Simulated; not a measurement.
Relaxation: RuSe₂

Input:

```yaml
crystal:
  lattice:
    - [5.988436, 0.0, 0.0]
    - [0.0, 5.988436, 0.0]
    - [0.0, 0.0, 5.988436]
  atoms:
    - { symbol: Ru, position: [0.0, 0.0, 0.0] }
    - { symbol: Ru, position: [0.5, 0.0, 0.5] }
    - { symbol: Ru, position: [0.5, 0.5, 0.0] }
    - { symbol: Ru, position: [0.0, 0.5, 0.5] }
    - { symbol: Se, position: [0.38, 0.38, 0.38] }
    - { symbol: Se, position: [0.12, 0.62, 0.88] }
    - { symbol: Se, position: [0.88, 0.12, 0.62] }
    - { symbol: Se, position: [0.62, 0.88, 0.12] }
    - { symbol: Se, position: [0.62, 0.62, 0.62] }
    - { symbol: Se, position: [0.88, 0.38, 0.12] }
    - { symbol: Se, position: [0.12, 0.88, 0.38] }
    - { symbol: Se, position: [0.38, 0.12, 0.88] }
  symmetry: { tolerance: 0.0003 }
kpoints:
  mp_grid: { grid: [6, 6, 6], shift: [0, 0, 0] }
magnetization:
  spin_polarized: false
scf:
  occupations: { method: fermi_dirac }
  lower_state_search: "off"
hamiltonian:
  pseudopotentials: { kind: paw }
  xc: pbe
basis:
  ecutwfc: 420
  fft_grid_basis: typed
relax:
  max_steps: 40
output:
  forces: true
  stress: true
  eigenvalues: true
  bader: true
  populations: true
  elf: true
  write_potential: true
  volumetric_format: npy
  dos:
    e_range: [-12, 8]
    de: 0.05
    projected: { site_lists: { Ru: [Ru], Se: [Se] } }
checkpoint:
  read: saved_state
```

Run with:

```bash
dft run input.yaml --threads 2 --pin off --max-ram 2560MiB --backend cpu --events-out ev --progress --plain --runs-dir out
```

The saved state is a converged single point of the same cell.

Steps:

```csv
step,ΔF (meV/atom),max force (eV/Å),SCF iterations,step was
1,0.0,0.080,6,accepted
2,-0.5,0.007,6,accepted
3,-0.5,0.007,6,accepted
```

Step 1, with forces in eV/Å:

```xyz
12
Lattice="5.988 0.000 0.000 0.000 5.988 0.000 0.000 0.000 5.988" Properties=species:S:1:pos:R:3:forces:R:3 pbc="T T T" step=1
Ru    0.000    0.000    0.000    0.000    0.000    0.000
Ru    2.994    0.000    2.994    0.000    0.000    0.000
Ru    2.994    2.994    0.000    0.000    0.000    0.000
Ru    0.000    2.994    2.994    0.000    0.000    0.000
Se    2.276    2.276    2.276   -0.080   -0.080   -0.080
Se    0.719    3.713    5.270    0.080    0.080   -0.080
Se    5.270    0.719    3.713   -0.080    0.080    0.080
Se    3.713    5.270    0.719    0.080   -0.080    0.080
Se    3.713    3.713    3.713    0.080    0.080    0.080
Se    5.270    2.276    0.719   -0.080   -0.080    0.080
Se    0.719    5.270    2.276    0.080   -0.080   -0.080
Se    2.276    0.719    5.270   -0.080    0.080   -0.080
```

Step 3, with forces in eV/Å:

```xyz
12
Lattice="5.988 0.000 0.000 0.000 5.988 0.000 0.000 0.000 5.988" Properties=species:S:1:pos:R:3:forces:R:3 pbc="T T T" step=3
Ru    0.000    0.000    0.000    0.000    0.000    0.000
Ru    2.994    0.000    2.994    0.000    0.000    0.000
Ru    2.994    2.994    0.000    0.000    0.000    0.000
Ru    0.000    2.994    2.994    0.000    0.000    0.000
Se    2.270    2.270    2.270   -0.007   -0.007   -0.007
Se    0.724    3.718    5.264    0.007    0.007   -0.007
Se    5.264    0.724    3.718   -0.007    0.007    0.007
Se    3.718    5.264    0.724    0.007   -0.007    0.007
Se    3.718    3.718    3.718    0.007    0.007    0.007
Se    5.264    2.270    0.724   -0.007   -0.007    0.007
Se    0.724    5.264    2.270    0.007   -0.007   -0.007
Se    2.270    0.724    5.264   -0.007    0.007   -0.007
```

| Quantity | Value |
| --- | --- |
| Free energy lowered by | 0.5 meV/atom |
| Final pressure | 0.66 GPa |
| SCF cycles on the path | 3 |
| Formation energy (elements under the same functional, gases as molecules, uncorrected) | -0.415 eV/atom |

Caveats: no moments, though an odd count or open d shells may carry them; the SCF threshold is loose for a stress.

The run took 220 s of wall time on 2 CPU thread(s) of a shared host, from a saved density.
